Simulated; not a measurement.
# Pt: a γ-surface

This session takes Pt and sets out to map the stacking-fault energy over a (0 1 1) plane.

Computed with an electronic-structure code (DFT PBEsol, scalar-relativistic, plane waves, PAW, unless a step's input says otherwise).

3 further runs of the same task are left out: 3 set aside as unsound or not needed. Runs told in other sessions of the task aren't counted.

## 1. Starting point

The structure is cubic, space group Im-3m (No. 229). Conventional cell: a = 3.121 Å, b = 3.121 Å, c = 3.121 Å, α = 90.00°, β = 90.00°, γ = 90.00°. Pt (site symmetry m-3m) has 8 Pt at 2.70 Å in its first shell of neighbours.

Coordinates:

```cif
data_structure
_symmetry_space_group_name_H-M 'Im-3m'
_symmetry_Int_Tables_number 229
_cell_length_a 3.1209
_cell_length_b 3.1209
_cell_length_c 3.1209
_cell_angle_alpha 90.000
_cell_angle_beta 90.000
_cell_angle_gamma 90.000
_cell_volume 30.40
loop_
_atom_site_label
_atom_site_type_symbol
_atom_site_symmetry_multiplicity
_atom_site_Wyckoff_symbol
_atom_site_fract_x
_atom_site_fract_y
_atom_site_fract_z
_atom_site_occupancy
Pt1 Pt 2 a 0.00000 0.00000 0.00000 1
```

It goes back to an entry of the Materials Project, which need not be the stable form.

It is built from the cell relaxed beforehand with the same method (15.20 Å³/atom).

## 2. The undisturbed cell

File input.yaml:

```yaml
crystal:
  lattice:
    - [-1.5604706007, 1.5604706007, -1.5604706007]
    - [-1.5604706007, -1.5604706007, 1.5604706007]
    - [0.0, 6.2418824029, 6.2418824029]
  atoms:
    - { symbol: Pt, position: [0.0, 0.0, 0.0] }
    - { symbol: Pt, position: [0.5, 0.5, 0.25] }
    - { symbol: Pt, position: [0.0, 0.0, 0.5] }
    - { symbol: Pt, position: [0.5, 0.5, 0.75] }
basis:
  ecutwfc: 420
kpoints:
  mp_grid: { grid: [23, 23, 7] }
hamiltonian:
  xc: pbesol
scf:
  occupations: { method: gaussian, width: 0.15 }
output:
  forces: true
  stress: true
  eigenvalues: true
```

Command:

```console
$ dft run input.yaml --threads 2 --pin off --max-ram 5120MiB --backend cpu --events-out ev --progress --plain --runs-dir out
```

Standard output, shortened:

```text
Warning: RAYON_NUM_THREADS=2 ignored (pool sized by the plan → 2); use --threads N
[...]
Pseudopotentials: kind: paw
Pseudopotential: Pt, paw, valence charge 18, recommended cutoff 420 eV (normal), Pt.paw
Functional definition: PBEsol
[...]
Crystal: 4 atoms, lattice volume = 60.798 Å³
Basis set: ecut = 420 eV, 1219 PW (Γ), exchange–correlation on 40×40×120 points (8 copies of the dense FFT grid, shifted against one another)
Bands: 44, of which v1, the nominal top of the filled ones, is band 36 counted from 1 (35 counted from 0)
Symmetry: 32 space group operations
Space group: Im-3m (ITA 229), of the structure as read, at distance tolerance 3.9e-5 Å
k-points: 576 of 3703
[...]
SCF iter   1: F=—  HF=-49534.858849 eV  |F-HF|=—  |Δ(HF+E_count)|=         —  Δρ=5.32e-3  dr2=1.13e-2  ethr=1.77e-3  ⟨swp⟩=5.5  Hψ=85890  notcnv=0  defer=166
[...]
SCF iter   6: F=-49534.859553 eV  HF=-49534.859553 eV  |F-HF|=1.16e-10  |Δ(HF+E_count)|=   2.50e-9  Δρ=3.11e-6  dr2=1.91e-9  ethr=6.84e-11  ⟨swp⟩=5.6  Hψ=89619  notcnv=0
[...]
SCF converged after 6 iterations
Free energy (F): -49534.859553 eV
[...]
E sigma→0 (E₀):  -49534.840453 eV
Entropy (-TS):   -0.038199 eV (-9.550 meV/atom)
Fermi energy:    22.763071 eV
[...]
--- Forces (eV/Å), atoms counted from 1 ---
  atom   1  Pt     0.00000000     0.00000000     0.00000000
  atom   2  Pt     0.00000000     0.00000000     0.00000000
  atom   3  Pt     0.00000000     0.00000000     0.00000000
  atom   4  Pt     0.00000000     0.00000000     0.00000000
[...]
--- Stress (GPa, compression-positive) ---
        0.101867       0.000000      -0.000000
        0.000000       0.118695       0.139854
       -0.000000       0.139854       0.118695
  P = ⅓ Tr σ = 0.1131 GPa (1.131 kbar)
--- Band table (eV; the first three rows and the last of 576) ---
[...]
```

It took 27 s on 2 threads of Arm Neoverse V2, shared host; peak memory 1.1 GiB.

The cell is repeated 4 times, 4 atoms in all. Reference values: F = -49534.8596 eV; pressure 0.11 GPa; largest force 0.000 eV/Å; gap on the mesh none (metal).

## 3. Setting up a γ-surface

The cut lies on the cell's a–b face, a (0 1 1) plane of area 6.89 Å², between layers 2.21 Å apart (Pt below, Pt above); the cell is 8.8 Å thick. Vector c is tilted by p·a + q·b with the atoms' Cartesian places fixed: one unrelaxed fault per cell.

## 4. p = 0.000, q = 0.333

File input.yaml:

```yaml
crystal:
  lattice:
    - [-1.5604706007, 1.5604706007, -1.5604706007]
    - [-1.5604706007, -1.5604706007, 1.5604706007]
    - [-0.5201568669, 5.721725536, 6.7620392698]
  atoms:
    - { symbol: Pt, position: [0.0, -0.2916666667, 0.875] }
    - { symbol: Pt, position: [0.5, 0.4583333333, 0.125] }
    - { symbol: Pt, position: [0.0, -0.125, 0.375] }
    - { symbol: Pt, position: [0.5, 0.2916666667, 0.625] }
basis:
  ecutwfc: 420
kpoints:
  mp_grid: { grid: [23, 23, 7] }
hamiltonian:
  xc: pbesol
scf:
  occupations: { method: gaussian, width: 0.15 }
output:
  forces: true
  stress: true
  eigenvalues: true
```

Command:

```console
$ dft run input.yaml --threads 2 --pin off --max-ram 5120MiB --backend cpu --events-out ev --progress --plain --runs-dir out
```

Standard output, shortened:

```text
Warning: RAYON_NUM_THREADS=2 ignored (pool sized by the plan → 2); use --threads N
[...]
[... 3 set-up lines as earlier in the session ...]
[...]
Crystal: 4 atoms, lattice volume = 60.798 Å³
Basis set: ecut = 420 eV, 1219 PW (Γ), exchange–correlation on 40×40×120 points (8 copies of the dense FFT grid, shifted against one another)
Bands: 44, of which v1, the nominal top of the filled ones, is band 36 counted from 1 (35 counted from 0)
Symmetry: 2 space group operations
Space group: P-1 (ITA 2), of the structure as read, at distance tolerance 3.9e-5 Å
k-points: 1852 of 3703
[...]
SCF iter   1: F=—  HF=-49534.769810 eV  |F-HF|=—  |Δ(HF+E_count)|=         —  Δρ=7.34e-3  dr2=3.90e-2  ethr=1.77e-3  ⟨swp⟩=5.8  Hψ=286471  notcnv=0  defer=518
[...]
SCF iter   6: F=-49534.767387 eV  HF=-49534.767387 eV  |F-HF|=2.15e-8  |Δ(HF+E_count)|=   1.82e-7  Δρ=9.21e-6  dr2=5.24e-8  ethr=1.39e-10  ⟨swp⟩=6.8  Hψ=333756  notcnv=0
[...]
SCF converged after 6 iterations
Free energy (F): -49534.767387 eV
[...]
E sigma→0 (E₀):  -49534.743800 eV
Entropy (-TS):   -0.047175 eV (-11.794 meV/atom)
Fermi energy:    22.839065 eV
[...]
--- Forces (eV/Å), atoms counted from 1 ---
  atom   1  Pt    -0.42665244    -0.42841511    -0.67453572
  atom   2  Pt     0.42665244     0.42841511     0.67453572
  atom   3  Pt    -0.07072162     0.03924108     0.08813899
  atom   4  Pt     0.07072162    -0.03924108    -0.08813899
[...]
--- Stress (GPa, compression-positive) ---
        0.562663       1.748937       3.377117
        1.748939       1.402870       1.093894
        3.377114       1.093895       4.852853
  P = ⅓ Tr σ = 2.2728 GPa (22.728 kbar)
--- Band table (eV; the first three rows and the last of 1852) ---
[...]
```

Run time: 86 s. Hardware: 2 threads of Arm Neoverse V2, shared host; peak memory 2.9 GiB.

## 5. p = 0.333, q = 0.333

File input.yaml:

```yaml
crystal:
  lattice:
    - [-1.5604706007, 1.5604706007, -1.5604706007]
    - [-1.5604706007, -1.5604706007, 1.5604706007]
    - [-1.0403137338, 6.2418824029, 6.2418824029]
  atoms:
    - { symbol: Pt, position: [-0.2916666667, -0.2916666667, 0.875] }
    - { symbol: Pt, position: [0.4583333333, 0.4583333333, 0.125] }
    - { symbol: Pt, position: [-0.125, -0.125, 0.375] }
    - { symbol: Pt, position: [0.2916666667, 0.2916666667, 0.625] }
basis:
  ecutwfc: 420
kpoints:
  mp_grid: { grid: [23, 23, 7] }
hamiltonian:
  xc: pbesol
scf:
  occupations: { method: gaussian, width: 0.15 }
output:
  forces: true
  stress: true
  eigenvalues: true
  write_density: true
  write_potential: true
  elf: true
  volumetric_format: npy
```

Command:

```console
$ dft run input.yaml --threads 2 --pin off --max-ram 5120MiB --backend cpu --events-out ev --progress --plain --runs-dir out
```

Standard output:

```text
Warning: RAYON_NUM_THREADS=2 ignored (pool sized by the plan → 2); use --threads N
Engine: dft, aarch64-unknown-linux-gnu
[... 3 set-up lines as earlier in the session ...]
  exchange = pbesol_x
  correlation = pbesol_c
Crystal: 4 atoms, lattice volume = 60.798 Å³
Basis set: ecut = 420 eV, 1211 PW (Γ), exchange–correlation on 40×40×120 points (8 copies of the dense FFT grid, shifted against one another)
Bands: 44, of which v1, the nominal top of the filled ones, is band 36 counted from 1 (35 counted from 0)
Symmetry: 4 space group operations
Space group: C2/m (ITA 12), of the structure as read, at distance tolerance 3.9e-5 Å
k-points: 972 of 3703
Non-local potential: Pt, projectors of the file, l = 0: 3, l = 1: 2, l = 2: 2, l = 3: 1
PAW form: soft (Blöchl's): semilocal exchange-correlation on the pseudo side does not see the compensation charge
PAW frozen core: Pt, regenerated for the run's functional, and the local potential with it (the file was generated under x = pbe(κ = 0.804, μ = 0.2195149727645171), c = pbe(β = 0.06672455060314922))
PAW one-centre angular grid: Pt, 590 points (default); XC on 64 Gauss nodes
Initial density: superposition of atomic densities (neutral atoms: chi_scale 0, normalization atom), corrected by the library's trained network
Initial wavefunctions: pseudopotential atomic-orbital guess
Functional: x = pbesol(κ = 0.804, μ = 0.12345679012345678), c = pbesol(β = 0.046)
SCF iter   1: F=—  HF=-49533.878557 eV  |F-HF|=—  |Δ(HF+E_count)|=         —  Δρ=8.43e-3  dr2=2.26e-2  ethr=1.77e-3  ⟨swp⟩=5.8  Hψ=151045  notcnv=0  defer=257
preconditioner: auto → Kerker (q_TF=auto, 2.806 Å⁻¹)  [metal: Δε(μ)=0.000 eV  Ē_g=9.382 eV  σ=0.150 eV  W_gap=0.00  n_scr=22 (ndim 8)  ℏωp=30.1 eV  f_vac=0.000  D(μ)=3.82/eV (n_scr^D=42)]
SCF iter   2: F=—  HF=-49533.877050 eV  |F-HF|=—  |Δ(HF+E_count)|=   1.51e-3  Δρ=4.34e-3  dr2=6.72e-3  ethr=3.14e-5  ⟨swp⟩=1.8  Hψ=58654  notcnv=0  defer=257
SCF iter   3: F=—  HF=-49533.875794 eV  |F-HF|=—  |Δ(HF+E_count)|=   1.26e-3  Δρ=5.22e-4  dr2=2.30e-4  ethr=9.33e-6  ⟨swp⟩=2.1  Hψ=58072  notcnv=0  defer=257
SCF iter   4: F=—  HF=-49533.875791 eV  |F-HF|=—  |Δ(HF+E_count)|=   3.13e-6  Δρ=1.07e-4  dr2=2.78e-5  ethr=3.19e-7  ⟨swp⟩=1.1  Hψ=42063  notcnv=0  defer=257
SCF iter   5: F=—  HF=-49533.875813 eV  |F-HF|=—  |Δ(HF+E_count)|=   2.22e-5  Δρ=3.19e-5  dr2=2.07e-6  ethr=3.86e-8  ⟨swp⟩=1.1  Hψ=41030  notcnv=0  defer=257
SCF iter   6: F=—  HF=-49533.875813 eV  |F-HF|=—  |Δ(HF+E_count)|=   8.35e-8  Δρ=8.61e-6  dr2=1.09e-7  ethr=2.87e-9  ⟨swp⟩=1.4  Hψ=42702  notcnv=0  defer=257
SCF iter   7: F=-49533.875813 eV  HF=-49533.875813 eV  |F-HF|=7.43e-9  |Δ(HF+E_count)|=   5.73e-9  Δρ=2.01e-6  dr2=8.96e-9  ethr=1.39e-10  ⟨swp⟩=10.8  Hψ=244377  notcnv=0
SCF 1 converged in 7 iterations: F = -49533.875813 eV  dr2 = 8.96e-9
SCF converged after 7 iterations
Free energy (F): -49533.875813 eV
Harris-Foulkes:  -49533.875813 eV  (|F-HF|=7.43e-9)
Internal energy: -49533.832445 eV  (E = F + TS)
E sigma→0 (E₀):  -49533.854129 eV
Entropy (-TS):   -0.043368 eV (-10.842 meV/atom)
Fermi energy:    22.868492 eV
--- Per-component energies (eV) ---
  E_band       = -542.345617
  E_kinetic    = 2558.900679
  E_local      = -5986.124616  (includes V_loc(G=0)·N_el)
  E_nonlocal   = 813.953774
  E_hartree    = 2224.832689
  E_xc         = -1043.009170
  E_vxc        = -1211.786532  (∫ρ·V_xc dr)
  E_paw        = -37267.096657  (= ΣΔE_a)
  E_vpaw       = -1166.953652  (= ΣTr[D̂ρ^β])
  E_aug_tail   = 0.000728  (compensation charges beyond the density's cutoff)
  E_ewald      = -10836.437797
  E_core_change = 1.147925  (= ΣΔE_core)
  E_smearing   = -0.043368  (= −TS)
  E_closure    = 0.000000  (closes the sum)
  Σ components = -49533.875813   (vs F -49533.875813, Δ=0.00e0)
--- Forces (eV/Å), atoms counted from 1 ---
  atom   1  Pt    -1.06042295    -3.70064200    -3.70064200
  atom   2  Pt     1.06042295     3.70064200     3.70064200
  atom   3  Pt    -0.03558264    -0.03261508    -0.03261508
  atom   4  Pt     0.03558264     0.03261508     0.03261508
  max |Σ_I F_I| component: 4.44e-16 eV/Å
--- Stress (GPa, compression-positive) ---
        0.907517       6.486090       6.486090
        6.486090      16.583319      16.092249
        6.486090      16.092249      16.583319
  P = ⅓ Tr σ = 11.3581 GPa (113.581 kbar)
--- Band table (eV; the first three rows and the last of 972) ---
  k-point 0: bands = ["-75.6379", "-75.5547", "-75.3850", "-75.3671", "-30.5225", "-29.6833", "-29.6812", "-29.6176", "-29.5664", "-29.5131", "-29.4627", "-29.4239", "-29.3961", "-29.3780", "-29.3592", "-29.3577", "12.7962", "14.9645", "14.9858", "16.0199", "17.2070", "17.7174", "17.8215", "18.5105", "18.8708", "19.0944", "19.1318", "19.6132", "20.2570", "20.6985", "21.1279", "21.3994", "21.4497", "21.6329", "21.8374", "22.0287", "22.5657", "22.6760", "22.8856", "23.1665", "29.9048", "36.6084", "36.7081", "37.0957"]
  k-point 1: bands = ["-75.6379", "-75.5547", "-75.3850", "-75.3671", "-30.5219", "-29.7224", "-29.6514", "-29.6055", "-29.5621", "-29.5131", "-29.4645", "-29.4239", "-29.3972", "-29.3829", "-29.3592", "-29.3577", "12.8527", "14.5394", "15.3211", "16.0199", "17.2513", "17.6814", "17.8742", "18.4798", "18.8844", "19.0575", "19.2039", "19.6502", "20.3394", "20.6994", "21.1001", "21.3796", "21.4733", "21.6426", "21.8393", "22.0239", "22.3612", "22.6787", "22.6945", "23.3243", "30.1850", "35.8398", "36.4755", "37.2930"]
  k-point 2: bands = ["-75.6379", "-75.5547", "-75.3849", "-75.3671", "-30.5206", "-29.7545", "-29.6440", "-29.5794", "-29.5435", "-29.5131", "-29.4683", "-29.4239", "-29.4096", "-29.3879", "-29.3592", "-29.3577", "13.0200", "14.0802", "15.5273", "16.0368", "17.3335", "17.6372", "17.9641", "18.4072", "18.9104", "19.0154", "19.3007", "19.8438", "20.5548", "20.7015", "21.0223", "21.3916", "21.4224", "21.6164", "21.8438", "22.0103", "22.0131", "22.3331", "22.6846", "23.5245", "30.9298", "34.5780", "36.3019", "37.6407"]
  k-point 971: bands = ["-75.6052", "-75.5236", "-75.3512", "-75.3370", "-30.4543", "-29.9454", "-29.8436", "-29.8269", "-29.7811", "-29.7372", "-29.7263", "-29.6614", "-29.6485", "-29.5562", "-29.4786", "-29.4107", "16.1190", "16.2339", "16.3506", "16.4408", "16.8105", "16.8644", "17.8444", "18.0984", "19.5512", "19.6989", "20.1768", "20.2926", "21.3091", "22.1314", "23.0676", "23.3268", "23.4103", "23.5238", "23.6358", "23.8778", "24.8552", "25.6158", "28.8796", "29.2385", "29.3166", "29.5786", "30.4453", "30.6551"]
```

Wall time 64 s (2 threads of Arm Neoverse V2, shared host); peak memory 1.6 GiB.

The maps below are laid out on this run's own conventional cell (a, b, c = 3.121, 4.414, 8.888 Å).

Density in a lattice plane of the grid's cell (edges 3.12 and 8.89 Å, at 0.000 of the third edge), which holds Pt.

Values in e/Å³, 12 rows by 6 columns:
```
0.73 5.72 8.61 3.38 0.44 0.21
1.07 6.58 8.21 2.41 0.36 0.25
0.43 0.49 0.52 0.44 0.54 0.54
1.07 0.26 0.36 2.38 8.24 6.58
0.75 0.24 0.45 3.34 8.77 5.60
0.46 0.53 0.45 0.45 0.53 0.46
5.62 8.76 3.43 0.42 0.24 0.84
6.64 8.23 2.51 0.34 0.26 1.19
0.54 0.54 0.45 0.52 0.49 0.43
0.25 0.36 2.52 8.36 6.57 1.17
0.20 0.43 3.44 8.74 5.69 0.80
0.17 0.44 0.90 0.91 0.44 0.17
```
Columns run along the first of these edges and rows up along the second, over one cell in 6 and 12 even steps from the bottom left corner. Atoms in the plane (fractional): Pt at (0.29, 0.88), Pt at (0.54, 0.12), Pt at (0.12, 0.38), Pt at (0.71, 0.62).

ELF in the same plane.

Ten even steps from ' ' (0.14) to '@' (0.68):
```
..==****==::..  
==@@@@@@%%--....
++@@@@@@%%--....
::++##**==::....
::....::--::::::
--::..::--**##++
++....--%%@@@@@@
==....--%%@@@@@@
::....::==####==
::::::::::::::--
++##**--......::
@@@@@@##::  ::**
@@@@@@**::  ::##
**##++::....::--
::::::--....::::
....::++##**==::
....==@@@@@@%%--
....++@@@@@@%%--
  ..--++****--..
  ..--==--::..  
```
Columns run along the first of these edges and rows up along the second, over one cell in 8 and 20 even steps from the bottom left corner. Atoms in the plane (fractional): Pt at (0.29, 0.88), Pt at (0.54, 0.12), Pt at (0.12, 0.38), Pt at (0.71, 0.62).

Both are smooth fields of the valence electrons: close to the nuclei they are not physical.

## 6. At p = 0.333, q = 0.667

File input.yaml:

```yaml
crystal:
  lattice:
    - [-1.5604706007, 1.5604706007, -1.5604706007]
    - [-1.5604706007, -1.5604706007, 1.5604706007]
    - [-1.5604706007, 5.721725536, 6.7620392698]
  atoms:
    - { symbol: Pt, position: [-0.2916666667, -0.5833333333, 0.875] }
    - { symbol: Pt, position: [0.4583333333, 0.4166666667, 0.125] }
    - { symbol: Pt, position: [-0.125, -0.25, 0.375] }
    - { symbol: Pt, position: [0.2916666667, 0.0833333333, 0.625] }
basis:
  ecutwfc: 420
kpoints:
  mp_grid: { grid: [23, 23, 7] }
hamiltonian:
  xc: pbesol
scf:
  occupations: { method: gaussian, width: 0.15 }
output:
  forces: true
  stress: true
  eigenvalues: true
```

Command:

```console
$ dft run input.yaml --threads 2 --pin off --max-ram 5120MiB --backend cpu --events-out ev --progress --plain --runs-dir out
```

Standard output, shortened:

```text
[...]
SCF converged after 6 iterations
Free energy (F): -49534.206368 eV
[...]
E sigma→0 (E₀):  -49534.185185 eV
Entropy (-TS):   -0.042365 eV (-10.591 meV/atom)
Fermi energy:    22.877262 eV
[...]
--- Forces (eV/Å), atoms counted from 1 ---
  atom   1  Pt     0.00058979    -1.56374730    -3.65146523
  atom   2  Pt    -0.00058979     1.56374730     3.65146523
  atom   3  Pt     0.00019127     0.04576769    -0.08124021
  atom   4  Pt    -0.00019127    -0.04576769     0.08124021
[...]
--- Stress (GPa, compression-positive) ---
       -0.441813      -0.003689      -0.001343
       -0.003689       5.980581       8.835240
       -0.001343       8.835232      19.046183
  P = ⅓ Tr σ = 8.1950 GPa (81.950 kbar)
--- Band table (eV; the first three rows and the last of 1852) ---
[...]
```

It took 87 s on 2 threads of Arm Neoverse V2, shared host; peak memory 2.9 GiB.

## 7. At p = 0.000, q = 0.167

File input.yaml:

```yaml
crystal:
  lattice:
    - [-1.5604706007, 1.5604706007, -1.5604706007]
    - [-1.5604706007, -1.5604706007, 1.5604706007]
    - [-0.2600784334, 5.9818039694, 6.5019608364]
  atoms:
    - { symbol: Pt, position: [0.0, -0.1458333333, 0.875] }
    - { symbol: Pt, position: [0.5, 0.4791666667, 0.125] }
    - { symbol: Pt, position: [0.0, -0.0625, 0.375] }
    - { symbol: Pt, position: [0.5, 0.3958333333, 0.625] }
basis:
  ecutwfc: 420
kpoints:
  mp_grid: { grid: [23, 23, 7] }
hamiltonian:
  xc: pbesol
scf:
  occupations: { method: gaussian, width: 0.15 }
output:
  forces: true
  stress: true
  eigenvalues: true
```

Command:

```console
$ dft run input.yaml --threads 2 --pin off --max-ram 5120MiB --backend cpu --events-out ev --progress --plain --runs-dir out
```

Standard output, shortened:

```text
[...]
SCF converged after 6 iterations
Free energy (F): -49534.823711 eV
[...]
E sigma→0 (E₀):  -49534.803030 eV
Entropy (-TS):   -0.041361 eV (-10.340 meV/atom)
Fermi energy:    22.793996 eV
[...]
--- Forces (eV/Å), atoms counted from 1 ---
  atom   1  Pt    -0.47077973    -0.10797723    -0.31081404
  atom   2  Pt     0.47077973     0.10797723     0.31081404
  atom   3  Pt    -0.06900361    -0.01237360     0.06171701
  atom   4  Pt     0.06900361     0.01237360    -0.06171701
[...]
--- Stress (GPa, compression-positive) ---
        0.299296       2.553070       3.292888
        2.553070      -0.663370       0.403505
        3.292887       0.403505       2.923113
  P = ⅓ Tr σ = 0.8530 GPa (8.530 kbar)
--- Band table (eV; the first three rows and the last of 1852) ---
[...]
```

Run time: 82 s. Hardware: 2 threads of Arm Neoverse V2, shared host; peak memory 2.9 GiB.

## 8. At p = 0.000, q = 0.500

File input.yaml:

```yaml
crystal:
  lattice:
    - [-1.5604706007, 1.5604706007, -1.5604706007]
    - [-1.5604706007, -1.5604706007, 1.5604706007]
    - [-0.7802353004, 5.4616471026, 7.0221177032]
  atoms:
    - { symbol: Pt, position: [0.0, -0.4375, 0.875] }
    - { symbol: Pt, position: [0.5, 0.4375, 0.125] }
    - { symbol: Pt, position: [0.0, -0.1875, 0.375] }
    - { symbol: Pt, position: [0.5, 0.1875, 0.625] }
basis:
  ecutwfc: 420
kpoints:
  mp_grid: { grid: [23, 23, 7] }
hamiltonian:
  xc: pbesol
scf:
  occupations: { method: gaussian, width: 0.15 }
output:
  forces: true
  stress: true
  eigenvalues: true
```

Command:

```console
$ dft run input.yaml --threads 2 --pin off --max-ram 5120MiB --backend cpu --events-out ev --progress --plain --runs-dir out
```

Standard output, shortened:

```text
Warning: crystal.symmetry: narrowed to the stabiliser of the k-point mesh — unitary ops 4 → 2; excluded 2 operations that carry a point of the 23×23×7 mesh (shift [0, 0, 0]) off the mesh (the run samples exactly the mesh kpoints.mp_grid names, as under crystal.symmetry.detect: false, and [...]
Warning: RAYON_NUM_THREADS=2 ignored (pool sized by the plan → 2); use --threads N
[...]
[... 3 set-up lines as earlier in the session ...]
[...]
Crystal: 4 atoms, lattice volume = 60.798 Å³
Basis set: ecut = 420 eV, 1221 PW (Γ), exchange–correlation on 40×40×120 points (8 copies of the dense FFT grid, shifted against one another)
Bands: 44, of which v1, the nominal top of the filled ones, is band 36 counted from 1 (35 counted from 0)
[... 1 set-up line as earlier in the session ...]
k-points: 1852 of 3703
[...]
SCF iter   1: F=—  HF=-49534.753410 eV  |F-HF|=—  |Δ(HF+E_count)|=         —  Δρ=8.36e-3  dr2=9.50e-2  ethr=1.77e-3  ⟨swp⟩=5.7  Hψ=286774  notcnv=0  defer=531
[...]
SCF iter   7: F=-49534.748130 eV  HF=-49534.748130 eV  |F-HF|=2.28e-9  |Δ(HF+E_count)|=   6.29e-9  Δρ=2.59e-6  dr2=5.02e-9  ethr=1.13e-10  ⟨swp⟩=2.0  Hψ=246318  notcnv=0
[...]
SCF converged after 7 iterations
Free energy (F): -49534.748130 eV
[...]
E sigma→0 (E₀):  -49534.723446 eV
Entropy (-TS):   -0.049368 eV (-12.342 meV/atom)
Fermi energy:    22.858992 eV
[...]
--- Forces (eV/Å), atoms counted from 1 ---
  atom   1  Pt    -0.00032652    -0.68310289    -0.68254792
  atom   2  Pt     0.00032652     0.68310289     0.68254792
  atom   3  Pt     0.00005250     0.07033135     0.07093629
  atom   4  Pt    -0.00005250    -0.07033135    -0.07093629
[...]
--- Stress (GPa, compression-positive) ---
        0.668065      -0.873895       0.874681
       -0.873895       4.042748       1.664333
        0.874681       1.664333       4.053087
  P = ⅓ Tr σ = 2.9213 GPa (29.213 kbar)
--- Band table (eV; the first three rows and the last of 1852) ---
[...]
```

It took 1.7 min on 2 threads of Arm Neoverse V2, shared host; peak memory 2.9 GiB.

(Part 1 of 2 ends here.)
